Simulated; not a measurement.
# CaC: from a guess to a relaxed structure, part 3 of 3

The task: take a trial cell of CaC to zero force and stress.

DFT PBE, scalar-relativistic, plane waves, PAW. Earlier steps stand in the parts before.

## Step 4: A further run, with the input changed

The input, input.yaml:

```yaml
crystal:
  lattice:
    - [1.83623869, 1.0601529, 2.981055]
    - [-1.83623869, 1.0601529, 2.981055]
    - [0.0, -2.1203058, 2.981055]
  atoms:
    - { symbol: Ca, position: [0.0, 0.0, 0.0] }
    - { symbol: C, position: [0.5, 0.5, 0.5] }
basis:
  ecutwfc: 420
kpoints:
  mp_grid: { grid: [18, 18, 18] }
hamiltonian:
  xc: pbe
scf:
  occupations: { method: tetrahedron }
  lower_state_search: light
  algorithm: direct_min
output:
  forces: true
  eigenvalues: true
  stress: true
relax:
  adjacent_minimum: "off"
  f_tol: 0.01
  max_steps: 80
  cell: { stress_tol: 0.05 }
```

Command:

```
$ dft run input.yaml --threads 1 --pin off --max-ram 2048MiB --backend cpu --events-out ev --progress --plain --runs-dir out
```

What it wrote:

```text
Error: inconsistent input (scf.algorithm, scf.occupations.method): direct minimisation with tetrahedron occupations — the free energy that is minimised is that of smeared or fixed occupations, and a tetrahedron fill has neither; use a smearing scheme or fixed occupations, or the default algorithm without scf.convergence.dm_fallback
```

Wall time 0.02 s (1 thread of AMD EPYC 9R45 (Zen 5), shared host); peak memory 0.043 GiB.

## Step 5: Reading the log

Nothing was computed: the input was turned down at the start. Its message: «inconsistent input (scf.algorithm, scf.occupations.method): direct minimisation with tetrahedron occupations — the free energy that is minimised is that of smeared or fixed occupations, and a tetrahedron fill has neither ...»

Look at the input: scf.occupations.method is tetrahedron; scf.algorithm is direct_min. Each setting is valid alone, but not together.

Fix: delete scf.algorithm (the default then holds) and set scf.occupations.method to gaussian.

## Step 6: Relaxation repeated from the relaxed cell

The input, input.yaml:

```yaml
crystal:
  lattice:
    - [2.2060735391, 1.2736771516, 1.8012765307]
    - [-2.2060735391, 1.2736771516, 1.8012765307]
    - [0.0, -2.5473543033, 1.8012765307]
  atoms:
    - { symbol: Ca, position: [0.0, 0.0, 0.0] }
    - { symbol: C, position: [0.5, 0.5, 0.5] }
basis:
  ecutwfc: 420
kpoints:
  mp_grid: { grid: [18, 18, 18] }
hamiltonian:
  xc: pbe
scf:
  occupations: { method: gaussian, width: 0.1 }
output:
  forces: true
  stress: true
  eigenvalues: true
  write_density: true
  write_potential: true
  elf: true
  volumetric_format: npy
relax:
  adjacent_minimum: "off"
  f_tol: 0.01
  max_steps: 80
  cell: { stress_tol: 0.05 }
```

Command:

```
$ dft run input.yaml --threads 1 --pin off --max-ram 2048MiB --backend cpu --events-out ev --progress --plain --runs-dir out
```

What it wrote, shortened:

```text
Warning: 36 symmetry operations that the atoms keep within the bar at which the run's group was sought (crystal.symmetry.tolerance 1.0e-5, or twice it) were not taken beside the 12 unitary ones that the detection took (of a slab, those that keep its plane). If the more symmetric cell is [...]
Warning: RAYON_NUM_THREADS=1 ignored (pool sized by the plan → 1); use --threads N
[...]
[... 3 set-up lines as earlier in the session ...]
[...]
--- Relaxed structure (1 steps of the walk, 1 accepted, 1 SCFs on fresh bases) ---
  F+E_penalty+E_count = -2065.64286318 eV   max|allowed force component| = 1.210e-29 eV/Å   (the final SCF, on the basis selected at the relaxed cell)
  cell:  # Å, volume = 30.3676 Å³
    - [2.2060735390842714, 1.2736771516257477, 1.801276530711785]
    - [-2.2060735390842714, 1.2736771516257477, 1.801276530711785]
    - [0.0, -2.5473543033014954, 1.8012765306764302]
  atoms:
    - { symbol: Ca, position: [0.0, 0.0, 0.0] }
    - { symbol: C, position: [0.4999999999999999, 0.4999999999999999, 0.49999999999999994] }
```

Wall time 8.1 s (1 thread of AMD EPYC 9R45 (Zen 5), shared host); peak memory 0.56 GiB.

Relaxation path:

| step | E - E(step 1) (eV/cell) | largest force component (eV/Å) | pressure (GPa) | volume (Å³) |
| --- | --- | --- | --- | --- |
| 1 | 0.0000 | 0.0000 | 0.00 | 30.37 |
| 2 | 0.0000 | 0.0000 | 0.00 | 30.37 |

Step 1 is the start. Step 2 repeats the geometry before it on a plane-wave basis chosen anew for that cell, so its energy need not be comparable with the rows above.

|  | before | after | change |
| --- | --- | --- | --- |
| a (Å) | 3.120 | 3.120 | 0.0 % |
| b (Å) | 3.120 | 3.120 | 0.0 % |
| c (Å) | 3.120 | 3.120 | 0.0 % |
| volume (Å³/atom) | 15.18 | 15.18 | 0.0 % |
| shortest distance (Å) | 2.702 | 2.702 | 0.0 % |
| space group (0.01 Å) | Pm-3m | Pm-3m | same |

Density in a lattice plane of the grid's cell (edges 3.12 and 3.12 Å, at 0.000 of the third edge), which holds Ca.

Ten even steps from '0' (0.06 e/Å³) to '9' (6.93 e/Å³):
```
998642100000000000124689
876532100000000000123567
554321000000000000012345
332210000000000000001223
111000000000000000000011
000000000000000000000000
000000000000000000000000
000000000000000000000000
000000000000000000000000
000000000000000000000000
000000000000000000000000
000000000000000000000000
000000000000000000000000
000000000000000000000000
111000000000000000000011
332210000000000000001223
554321000000000000012345
876532100000000000123567
998642100000000000124689
998753100000000000135789
```
Columns run along the first of these edges and rows up along the second, over one cell in 24 and 20 even steps from the bottom left corner. Atoms in the plane (fractional): Ca at (0.00, 0.00).

ELF in the same plane.

Ten even steps from '0' (0.02) to '9' (0.85):
```
999999853000000035899999
999999742000000024799999
999998631000000013689999
999986310000000001368999
988753100011111000135788
554321000112221100012345
221100001122222110000112
000000012233333221000000
000000112333333321100000
000001122333333322110000
000000112333333321100000
000000012233333221000000
221100001122222110000112
554321000112221100012345
988753100011111000135788
999986310000000001368999
999998631000000013689999
999999742000000024799999
999999853000000035899999
889999963000000036999998
```
Columns run along the first of these edges and rows up along the second, over one cell in 24 and 20 even steps from the bottom left corner. Atoms in the plane (fractional): Ca at (0.00, 0.00).

Both are smooth fields of the valence electrons: close to the nuclei they are not physical.

Outside the cores ELF peaks at 0.82 in the shell around C, 0.7 Å from C.

## Step 7: Summary of results

This closing draws on all 3 parts. Changes of volume or cell count from the first structure of part 1.

| quantity | value |
| --- | --- |
| symmetry at the end (tolerance 0.05 Å) | space group Pm-3m (No. 221) |
| conventional cell | a = 3.120 Å, b = 3.120 Å, c = 3.120 Å, α = 90.00°, β = 90.00°, γ = 90.00° |
| volume | 15.18 Å³/atom |
| energy over the elements | +1.08 eV/atom |
| gap on the mesh | none (metal) |

The symmetry goes from space group R-3m (No. 166) to space group Pm-3m (No. 221), and the volume per atom shrinks by 12.8 % from the first guess. The formation energy is positive, so the separate elements lie lower. No finished test with a distortion of lower symmetry is shown, so the end may be a saddle point.
